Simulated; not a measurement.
# LaSi3Rh: elastic constants, part 2 of 4

Aim: for LaSi3Rh, relax the cell, tighten the relaxation for response calculations and get the elastic tensor.

DFT r2SCAN, scalar-relativistic, plane waves, PAW.

## 3. Relaxing cell and atoms

The input, input.yaml:

```yaml
crystal:
  lattice:
    - [-2.13486789, 2.13486789, 4.93463177]
    - [2.13486789, -2.13486789, 4.93463177]
    - [2.13486789, 2.13486789, -4.93463177]
  atoms:
    - { symbol: La, position: [0.99949889, 0.99949889, 0.0] }
    - { symbol: Si, position: [0.41193168, 0.41193168, 0.0] }
    - { symbol: Si, position: [0.26201892, 0.76201892, 0.5] }
    - { symbol: Si, position: [0.76201892, 0.26201892, 0.5] }
    - { symbol: Rh, position: [0.65453058, 0.65453058, 0.0] }
basis:
  ecutwfc: 500
kpoints:
  mp_grid: { grid: [12, 12, 12] }
hamiltonian:
  xc: r2scan
scf:
  occupations: { method: gaussian, width: 0.1 }
output:
  forces: true
  stress: true
  eigenvalues: true
  write_density: true
  write_potential: true
  elf: true
  volumetric_format: npy
relax:
  adjacent_minimum: "off"
  f_tol: 0.005
  max_steps: 80
  cell: { stress_tol: 0.05 }
```

The run is started by

```
$ dft run input.yaml --threads 4 --pin off --max-ram 10240MiB --backend cpu --events-out ev --progress --plain --runs-dir out
```

What it wrote:

```text
Warning: RAYON_NUM_THREADS=4 ignored (pool sized by the plan → 4); use --threads N
Engine: dft, x86_64-unknown-linux-gnu
Pseudopotentials: kind: paw
Pseudopotential: La, paw, valence charge 11, recommended cutoff 500 eV (meta_gga), La.paw
Pseudopotential: Si, paw, valence charge 4, recommended cutoff 500 eV (meta_gga), Si.paw
Pseudopotential: Rh, paw, valence charge 17, recommended cutoff 500 eV (meta_gga), Rh.paw
Functional definition: r2SCAN
  parameter k0 = 0.174
  parameter k1 = 0.065
  parameter a1 = 4.9479
  exchange = r2scan_x(k0 = k0, k1 = k1, a1 = a1)
  correlation = r2scan_c
Crystal: 5 atoms, lattice volume = 89.962 Å³
Basis set: ecut = 500 eV, 2273 PW (Γ), exchange–correlation on 180×180×180 points (64 copies of the dense FFT grid, shifted against one another)
Bands: 25, of which v1, the nominal top of the filled ones, is band 20 counted from 1 (19 counted from 0)
Symmetry: 8 space group operations
Space group: I4mm (ITA 107), of the structure as read, at distance tolerance 4.5e-5 Å
k-points: 163 of 1728 (time reversal used)
Non-local potential: La, projectors of the file, l = 0: 3, l = 1: 2, l = 2: 2, l = 3: 3
Non-local potential: Si, projectors of the file, l = 0: 2, l = 1: 2, l = 2: 2
Non-local potential: Rh, projectors of the file, l = 0: 3, l = 1: 2, l = 2: 2, l = 3: 1
PAW form: soft (Blöchl's): semilocal exchange-correlation on the pseudo side does not see the compensation charge
PAW frozen core: La, regenerated for the run's functional (the file was generated under x = pbe(κ = 0.804, μ = 0.2195149727645171), c = pbe(β = 0.06672455060314922))
PAW frozen core: Si, regenerated for the run's functional (the file was generated under x = pbe(κ = 0.804, μ = 0.2195149727645171), c = pbe(β = 0.06672455060314922))
PAW frozen core: Rh, regenerated for the run's functional (the file was generated under x = pbe(κ = 0.804, μ = 0.2195149727645171), c = pbe(β = 0.06672455060314922))
PAW one-centre angular grid: La, 974 points (default); XC on 160 Gauss nodes
PAW one-centre angular grid: Si, 302 points (default); XC on 160 Gauss nodes
PAW one-centre angular grid: Rh, 590 points (default); XC on 160 Gauss nodes
Initial density: superposition of atomic densities (neutral atoms: chi_scale 0, normalization atom), corrected by the library's trained network
Initial wavefunctions: pseudopotential atomic-orbital guess
Functional: x = r2scan, c = r2scan; τ floored in thin density (d = 2e-4 eV/Å³)
SCF iter   1: F=—  HF=-14601.395667 eV  |F-HF|=—  |Δ(HF+E_count)|=         —  Δρ=9.15e-3  dr2=1.48e-1  dr2_τ=4.09e-2  ethr=1.77e-3  ⟨swp⟩=5.7  Hψ=19140  notcnv=0
preconditioner: auto → Kerker (q_TF=auto, 2.384 Å⁻¹)  [metal: Δε(μ)=0.007 eV  Ē_g=9.090 eV  σ=0.100 eV  W_gap=0.04  n_scr=14 (ndim 8)  ℏωp=21.4 eV  f_vac=0.000  D(μ)=1.79/eV (n_scr^D=10)]
SCF iter   2: F=—  HF=-14601.475565 eV  |F-HF|=—  |Δ(HF+E_count)|=   7.99e-2  Δρ=5.77e-3  dr2=3.04e-2  dr2_τ=4.20e-3  ethr=3.70e-4  ⟨swp⟩=2.9  Hψ=8726  notcnv=0  defer=106
SCF iter   3: F=—  HF=-14601.473548 eV  |F-HF|=—  |Δ(HF+E_count)|=   2.02e-3  Δρ=2.61e-3  dr2=1.17e-2  dr2_τ=2.06e-4  ethr=7.61e-5  ⟨swp⟩=3.0  Hψ=7657  notcnv=0  defer=106
SCF iter   4: F=—  HF=-14601.472676 eV  |F-HF|=—  |Δ(HF+E_count)|=   8.72e-4  Δρ=6.97e-4  dr2=4.63e-4  dr2_τ=2.26e-5  ethr=2.93e-5  ⟨swp⟩=2.2  Hψ=7030  notcnv=0  defer=106
SCF iter   5: F=—  HF=-14601.472786 eV  |F-HF|=—  |Δ(HF+E_count)|=   1.10e-4  Δρ=2.24e-4  dr2=9.79e-5  dr2_τ=2.45e-6  ethr=1.16e-6  ⟨swp⟩=2.0  Hψ=7243  notcnv=0  defer=106
SCF iter   6: F=—  HF=-14601.472786 eV  |F-HF|=—  |Δ(HF+E_count)|=   2.67e-8  Δρ=6.01e-5  dr2=4.54e-6  dr2_τ=1.77e-7  ethr=2.45e-7  ⟨swp⟩=2.0  Hψ=6544  notcnv=0  defer=106
SCF iter   7: F=—  HF=-14601.472787 eV  |F-HF|=—  |Δ(HF+E_count)|=   1.04e-6  Δρ=1.91e-5  dr2=6.64e-7  dr2_τ=1.57e-8  ethr=1.14e-8  ⟨swp⟩=2.1  Hψ=6379  notcnv=0  defer=106
SCF iter   8: F=-14601.472787 eV  HF=-14601.472787 eV  |F-HF|=3.04e-8  |Δ(HF+E_count)|=   2.54e-8  Δρ=5.32e-6  dr2=6.34e-8  dr2_τ=6.25e-10  ethr=2.50e-10  ⟨swp⟩=14.1  Hψ=31638  notcnv=0
SCF 1 converged in 8 iterations: F = -14601.472787 eV  dr2 = 6.34e-8
relax step   1: F+E_penalty+E_count = -14601.47278695 eV  Δ(F+E_penalty+E_count) = +0.000e0 eV  max|allowed force component| = 1.643e-2 eV/Å  Δτ_max = 0.0000 Å  P = +0.113 GPa  Ω = 89.962 Å³  (8 SCF iters, dr2 threshold 1.00e-7 eV, accepted)
Crystal: 5 atoms, lattice volume = 90.070 Å³
Basis set: ecut = 500 eV, 2289 PW (Γ), exchange–correlation on 180×180×180 points (64 copies of the dense FFT grid, shifted against one another)
Initial density: handed on by an earlier stage of this run
Initial wavefunctions: those handed on with the density
iter 1 solved again at ethr=5.33e-7 eV; its pass at ethr=3.10e-3 eV (dr2=2.13e-4 eV) is discarded
SCF iter   1: F=—  HF=-14601.472706 eV  |F-HF|=—  |Δ(HF+E_count)|=         —  Δρ=3.13e-4  dr2=2.11e-4  dr2_τ=1.12e-4  ethr=5.33e-7  ⟨swp⟩=2.2  Hψ=23992  notcnv=0
preconditioner: auto → Kerker (q_TF=auto, 2.383 Å⁻¹)  [metal: Δε(μ)=0.006 eV  Ē_g=8.924 eV  σ=0.100 eV  W_gap=0.03  n_scr=14 (ndim 8)  ℏωp=21.4 eV  f_vac=0.000  D(μ)=1.85/eV (n_scr^D=10)]
SCF iter   2: F=—  HF=-14601.472825 eV  |F-HF|=—  |Δ(HF+E_count)|=   1.20e-4  Δρ=1.61e-4  dr2=3.72e-5  dr2_τ=6.06e-6  ethr=5.28e-7  ⟨swp⟩=2.1  Hψ=6257  notcnv=0
SCF iter   3: F=—  HF=-14601.472813 eV  |F-HF|=—  |Δ(HF+E_count)|=   1.23e-5  Δρ=7.39e-5  dr2=1.64e-5  dr2_τ=1.80e-7  ethr=9.31e-8  ⟨swp⟩=2.5  Hψ=5843  notcnv=0
SCF iter   4: F=—  HF=-14601.472811 eV  |F-HF|=—  |Δ(HF+E_count)|=   2.51e-6  Δρ=3.59e-5  dr2=4.06e-6  dr2_τ=1.77e-8  ethr=4.10e-8  ⟨swp⟩=2.2  Hψ=6013  notcnv=0
SCF iter   5: F=—  HF=-14601.472810 eV  |F-HF|=—  |Δ(HF+E_count)|=   7.12e-7  Δρ=1.35e-5  dr2=3.80e-7  dr2_τ=3.70e-9  ethr=1.01e-8  ⟨swp⟩=2.7  Hψ=6192  notcnv=0
SCF iter   6: F=-14601.472810 eV  HF=-14601.472810 eV  |F-HF|=1.18e-9  |Δ(HF+E_count)|=   1.67e-8  Δρ=3.12e-6  dr2=7.55e-9  dr2_τ=5.61e-10  ethr=1.06e-10  ⟨swp⟩=6.7  Hψ=28475  notcnv=0
SCF 2 converged in 6 iterations: F = -14601.472810 eV  dr2 = 7.55e-9
relax step   2: F+E_penalty+E_count = -14601.47280980 eV  Δ(F+E_penalty+E_count) = -2.285e-5 eV  max|allowed force component| = 1.093e-2 eV/Å  Δτ_max = 0.0021 Å  P = -0.037 GPa  Ω = 90.070 Å³  energy of the carried Pulay correction = -1.618e-5 eV  (6 SCF iters, dr2 threshold 4.25e-8 eV, accepted)
Crystal: 5 atoms, lattice volume = 90.052 Å³
iter 1 solved again at ethr=7.78e-8 eV; its pass at ethr=3.10e-3 eV (dr2=3.11e-5 eV) is discarded
SCF iter   1: F=—  HF=-14601.472804 eV  |F-HF|=—  |Δ(HF+E_count)|=         —  Δρ=1.13e-4  dr2=3.06e-5  dr2_τ=3.48e-5  ethr=7.78e-8  ⟨swp⟩=1.9  Hψ=22492  notcnv=0
preconditioner: auto → Kerker (q_TF=auto, 2.383 Å⁻¹)  [metal: Δε(μ)=0.006 eV  Ē_g=8.923 eV  σ=0.100 eV  W_gap=0.03  n_scr=14 (ndim 8)  ℏωp=21.4 eV  f_vac=0.000  D(μ)=1.85/eV (n_scr^D=10)]
SCF iter   2: F=—  HF=-14601.472833 eV  |F-HF|=—  |Δ(HF+E_count)|=   2.88e-5  Δρ=6.00e-5  dr2=6.88e-6  dr2_τ=5.56e-7  ethr=7.64e-8  ⟨swp⟩=2.0  Hψ=6424  notcnv=0
SCF iter   3: F=—  HF=-14601.472824 eV  |F-HF|=—  |Δ(HF+E_count)|=   9.33e-6  Δρ=3.14e-5  dr2=3.22e-6  dr2_τ=6.51e-8  ethr=1.72e-8  ⟨swp⟩=2.1  Hψ=5729  notcnv=0
SCF iter   4: F=—  HF=-14601.472823 eV  |F-HF|=—  |Δ(HF+E_count)|=   6.46e-7  Δρ=8.26e-6  dr2=1.11e-7  dr2_τ=3.10e-9  ethr=8.05e-9  ⟨swp⟩=2.0  Hψ=5907  notcnv=0
SCF iter   5: F=—  HF=-14601.472823 eV  |F-HF|=—  |Δ(HF+E_count)|=   1.57e-8  Δρ=4.68e-6  dr2=1.62e-8  dr2_τ=1.04e-9  ethr=2.77e-10  ⟨swp⟩=2.0  Hψ=6601  notcnv=0
SCF iter   6: F=-14601.472823 eV  HF=-14601.472823 eV  |F-HF|=3.15e-10  |Δ(HF+E_count)|=   1.13e-8  Δρ=9.38e-7  dr2=1.08e-9  dr2_τ=7.27e-11  ethr=1.87e-11  ⟨swp⟩=7.1  Hψ=23290  notcnv=0
SCF 3 converged in 6 iterations: F = -14601.472823 eV  dr2 = 1.08e-9
relax step   3: F+E_penalty+E_count = -14601.47282325 eV  Δ(F+E_penalty+E_count) = -1.345e-5 eV  max|allowed force component| = 1.927e-3 eV/Å  Δτ_max = 0.0013 Å  P = -0.007 GPa  Ω = 90.052 Å³  energy of the carried Pulay correction = -1.353e-5 eV  (6 SCF iters, dr2 threshold 7.47e-9 eV, accepted)
Initial wavefunctions: pseudopotential atomic-orbital guess (no wavefunctions were taken with the density)
iter 1 solved again at ethr=3.95e-7 eV; its pass at ethr=3.10e-3 eV (dr2=1.58e-4 eV) is discarded
SCF iter   1: F=—  HF=-14601.472751 eV  |F-HF|=—  |Δ(HF+E_count)|=         —  Δρ=1.00e-4  dr2=1.61e-7  dr2_τ=1.42e-9  ethr=3.95e-7  ⟨swp⟩=3.3  Hψ=30197  notcnv=0
eigensolver tolerance schedule: the retry pair's looser diagonalisation over-reported the residual by 984.28 of it (diagonalisation noise at 0.14 of the residual, at the tolerance the schedule requests for it); recorded, not acted on — ethr = c·dr2/N_el stays at c = 1.0e-1
SCF iter   2: F=—  HF=-14601.472812 eV  |F-HF|=—  |Δ(HF+E_count)|=   6.13e-5  Δρ=5.06e-5  dr2=4.06e-8  dr2_τ=4.23e-7  ethr=4.01e-10  ⟨swp⟩=2.1  Hψ=7405  notcnv=0
SCF iter   3: F=—  HF=-14601.472837 eV  |F-HF|=—  |Δ(HF+E_count)|=   2.54e-5  Δρ=1.08e-6  dr2=4.08e-10  dr2_τ=1.34e-10  ethr=1.02e-10  ⟨swp⟩=2.0  Hψ=6708  notcnv=0
SCF iter   4: F=—  HF=-14601.472837 eV  |F-HF|=—  |Δ(HF+E_count)|=   6.78e-9  Δρ=4.35e-7  dr2=1.64e-10  dr2_τ=8.78e-12  ethr=1.00e-12  ⟨swp⟩=9.7  Hψ=24115  notcnv=0
SCF iter   5: F=—  HF=-14601.472837 eV  |F-HF|=—  |Δ(HF+E_count)|=  5.06e-10  Δρ=2.67e-7  dr2=9.79e-11  dr2_τ=7.45e-12  ethr=1.00e-12  ⟨swp⟩=2.0  Hψ=6392  notcnv=0
SCF iter   6: F=-14601.472837 eV  HF=-14601.472837 eV  |F-HF|=5.46e-12  |Δ(HF+E_count)|=  9.09e-12  Δρ=8.22e-8  dr2=7.02e-12  dr2_τ=5.14e-13  ethr=1.00e-12  ⟨swp⟩=5.0  Hψ=19105  notcnv=0
SCF 4 converged in 6 iterations: F = -14601.472837 eV  dr2 = 7.02e-12
relax step   4: F+E_penalty+E_count = -14601.47283742 eV  Δ(F+E_penalty+E_count) = -1.417e-5 eV  max|allowed force component| = 1.936e-3 eV/Å  Δτ_max = 0.0000 Å  P = -0.007 GPa  Ω = 90.052 Å³  stress off target by 1.57e-2 GPa  SCF on the basis re-selected at this cell (its energy is not comparable with the rows above)  (6 SCF iters)
basis re-selected at this cell: Δ(F+E_penalty+E_count) = -1.417e-5 eV, ΔP = -0.000 GPa vs the last step (what re-selecting the basis moved, of the pressure what is left beyond the Pulay correction that the steps carried, after the strain that the cell walked since its last selection, with what the two solves' SCF thresholds leave and, on support functions, any second-order correction that the steps lacked; it is no measure of the basis error at this ecutwfc). This SCF's stress stands 1.57e-2 GPa from its target on what of the cell is left free (relax.cell.stress_tol is 5.00e-2 GPa) and its largest allowed force component is 1.94e-3 eV/Å (relax.f_tol is 5.00e-3 eV/Å): within both
SCF converged after 6 iterations
Free energy (F): -14601.472837 eV
Harris-Foulkes:  -14601.472837 eV  (|F-HF|=5.46e-12)
Internal energy: -14601.463595 eV  (E = F + TS)
E sigma→0 (E₀):  -14601.468216 eV
Entropy (-TS):   -0.009242 eV (-1.848 meV/atom)
Fermi energy:    12.995397 eV
--- Per-component energies (eV) ---
  E_band       = -208.154503
  E_kinetic    = 893.015134
  E_local      = -3069.882681  (includes V_loc(G=0)·N_el)
  E_nonlocal   = 521.075254
  E_hartree    = 1193.660380
  E_xc         = -507.835383
  E_vxc        = -631.249597  (∫ρ·V_xc dr)
  E_paw        = -10599.862184  (= ΣΔE_a)
  E_vpaw       = -344.696681  (= ΣTr[D̂ρ^β])
  E_aug_tail   = 0.000678  (compensation charges beyond the density's cutoff)
  E_vtau       = 36.262541  (kinetic-family band-sum trace: ∫τ·v_τ [+ j·A + Jᵃ·Aᵃ] dr)
  E_ewald      = -3031.104048
  E_core_change = -0.530746  (= ΣΔE_core)
  E_smearing   = -0.009242  (= −TS)
  E_closure    = 0.000000  (closes the sum)
  Σ components = -14601.472837   (vs F -14601.472837, Δ=0.00e0)
--- Forces (eV/Å), atoms counted from 1 ---
  atom   1  La     0.00000000     0.00000000     0.00193531
  atom   2  Si    -0.00000000     0.00000000    -0.00170879
  atom   3  Si    -0.00000000     0.00000000    -0.00091856
  atom   4  Si     0.00000000     0.00000000    -0.00091856
  atom   5  Rh    -0.00000000     0.00000000     0.00160895
  max |Σ_I F_I| component: 1.65e-6 eV/Å
--- Stress (GPa, compression-positive) ---
       -0.015667      -0.000000      -0.000000
       -0.000000      -0.015667      -0.000000
       -0.000000       0.000000       0.008942
  P = ⅓ Tr σ = -0.0075 GPa (-0.075 kbar)
--- Band table (eV; the first three rows and the last of 163) ---
  k-point 0: bands = ["-68.0063", "-35.1410", "-35.1410", "-35.1174", "-20.5521", "-4.1029", "-3.8373", "-3.8373", "0.7944", "6.1967", "6.3718", "7.7131", "7.7131", "9.2204", "9.6100", "9.8372", "10.3181", "11.1763", "11.1763", "13.2210", "13.2210", "14.3170", "14.5962", "15.3995", "15.5634"]
  k-point 1: bands = ["-68.0062", "-35.1411", "-35.1411", "-35.1174", "-20.5496", "-4.0972", "-3.8723", "-3.8574", "0.9360", "6.0558", "6.1901", "7.5753", "7.8714", "9.3966", "9.7725", "9.8840", "10.2051", "11.2767", "11.3694", "12.4589", "12.9878", "14.4359", "14.8533", "15.5043", "15.5389"]
  k-point 2: bands = ["-68.0062", "-35.1416", "-35.1416", "-35.1173", "-20.5428", "-4.0845", "-3.9522", "-3.9116", "1.3270", "5.4702", "6.0921", "7.4754", "8.1591", "9.4276", "9.6480", "10.0718", "10.3276", "11.1379", "11.5662", "11.9425", "12.7859", "14.6222", "15.2577", "15.4776", "15.4819"]
  k-point 162: bands = ["-68.0063", "-35.1410", "-35.1410", "-35.1175", "-20.5494", "-4.2924", "-3.8444", "-3.8444", "1.7225", "4.8884", "6.0566", "8.1535", "8.1535", "8.3713", "9.9051", "10.3814", "10.3814", "10.6277", "12.8340", "13.8747", "13.8747", "14.6265", "14.8332", "15.2209", "15.4111"]
--- Relaxed structure (3 steps of the walk, 3 accepted, 1 SCFs on fresh bases) ---
  F+E_penalty+E_count = -14601.47283742 eV   max|allowed force component| = 1.936e-3 eV/Å   (the final SCF, on the basis selected at the relaxed cell)
  cell:  # Å, volume = 90.0518 Å³
    - [-2.135860101238098, 2.135860101238098, 4.934997102277048]
    - [2.135860101238098, -2.135860101238098, 4.934997102277048]
    - [2.135860101238098, 2.135860101238098, -4.934997102277048]
  atoms:
    - { symbol: La, position: [0.9995830709719906, 0.9995830709719906, -1.182643854367312e-33] }
    - { symbol: Si, position: [0.41184336120043846, 0.41184336120043846, -1.4076965741517598e-33] }
    - { symbol: Si, position: [0.26196932350163166, 0.7619693235016318, 0.5000000000000001] }
    - { symbol: Si, position: [0.7619693235016318, 0.26196932350163166, 0.5000000000000001] }
    - { symbol: Rh, position: [0.654633910824307, 0.654633910824307, -3.8016787674077698e-34] }
```

Wall time 54 s (4 threads of Intel Xeon Platinum 8488C (Sapphire Rapids), shared host); peak memory 1.1 GiB.

The steps of the relaxation:

| step | energy from step 1 (eV/cell) | largest force component (eV/Å) | pressure (GPa) | volume (Å³) |
| --- | --- | --- | --- | --- |
| 1 | 0.0000 | 0.0164 | 0.11 | 89.96 |
| 2 | 0.0000 | 0.0109 | -0.04 | 90.07 |
| 3 | 0.0000 | 0.0019 | -0.01 | 90.05 |
| 4 | 0.0000 | 0.0019 | -0.01 | 90.05 |

Step 1 is the start. Step 4 repeats the geometry before it on a plane-wave basis chosen anew for that cell, so its energy need not be comparable with the rows above.

Lengths and angles in the start's conventional setting:

|  | before | after | change |
| --- | --- | --- | --- |
| a (Å) | 4.270 | 4.272 | 0.0 % |
| b (Å) | 4.270 | 4.272 | 0.0 % |
| c (Å) | 9.869 | 9.870 | 0.0 % |
| volume (Å³/atom) | 17.99 | 18.01 | +0.1 % |
| shortest distance (Å) | 2.384 | 2.384 | 0.0 % |
| space group (0.01 Å) | I4mm | I4mm | same |

The run keeps the 8 symmetry operations of the start, so it could not have lowered the symmetry.

The maps below are laid out on this run's own conventional cell (a, b, c = 4.272, 4.272, 9.870 Å).

Density in a lattice plane of the grid's cell (edges 4.27 and 9.87 Å, at 0.000 of the third edge), which holds La and Si and Rh.

Values in e/Å³, 12 rows by 6 columns:
```
 1.31  0.60  0.15  0.16  0.15  0.60
 0.17  0.16  0.31  0.38  0.31  0.17
 1.05  0.48  0.45  0.05  0.45  0.49
14.09  2.99  0.40  0.35  0.40  2.99
 3.32  0.73  0.15  0.10  0.15  0.73
 0.52  0.34  0.12  0.06  0.12  0.34
 0.04  0.37  0.22  0.16  0.22  0.37
 0.34  0.37  0.40  0.38  0.40  0.37
 0.12  0.16  0.31  0.05  0.31  0.16
 0.08  0.10  0.23  0.35  0.23  0.10
 1.30  0.57  0.11  0.10  0.11  0.57
 1.34  1.51  0.15  0.06  0.15  1.51
```
Columns run along the first of these edges and rows up along the second, over one cell in 6 and 12 even steps from the bottom left corner. Atoms in the plane (fractional): La at (0.00, 1.00), Si at (0.00, 0.41), Si at (0.50, 0.26), Si at (0.50, 0.76), Rh at (0.00, 0.65).

ELF in the same plane.

Ten even steps from ' ' (0.02) to '@' (0.83):
```
**@@@@::..--..::@@@@
@@##--..**%%**..--##
....::++%%@@%%++::..
--==**##==--==##**==
----++%%==**==%%++--
%%##==##%%**%%##==##
@@%%====%%%%%%====%%
%%**----======----**
--------::..::------
@@@@%%++..  ..++%%@@
==++%%##==--==##%%++
**--%%%%%%%%%%%%%%--
==**@@@@@@@@@@@@@@**
****##%%++--++%%##**
----==++::**::++==--
  ..--**##**##**--..
..  ..==##%%##==..  
@@%%--  --==--  --%%
**@@%%..  ..  ..%%@@
  ==@@--      --@@==
```
Columns run along the first of these edges and rows up along the second, over one cell in 10 and 20 even steps from the bottom left corner. Atoms in the plane (fractional): La at (0.00, 1.00), Si at (0.00, 0.41), Si at (0.50, 0.26), Si at (0.50, 0.76), Rh at (0.00, 0.65).

Both are smooth fields of the valence electrons: close to the nuclei they are not physical.

Outside the cores ELF peaks at 0.82 on the Si–Si line, 1.0 Å from Si; 0.79 on the Si–Rh line, 0.8 Å from Si; 0.76 beside Si, off the lines to its neighbours, 0.9 Å from Si.

(Part 2 of 4 ends here.)
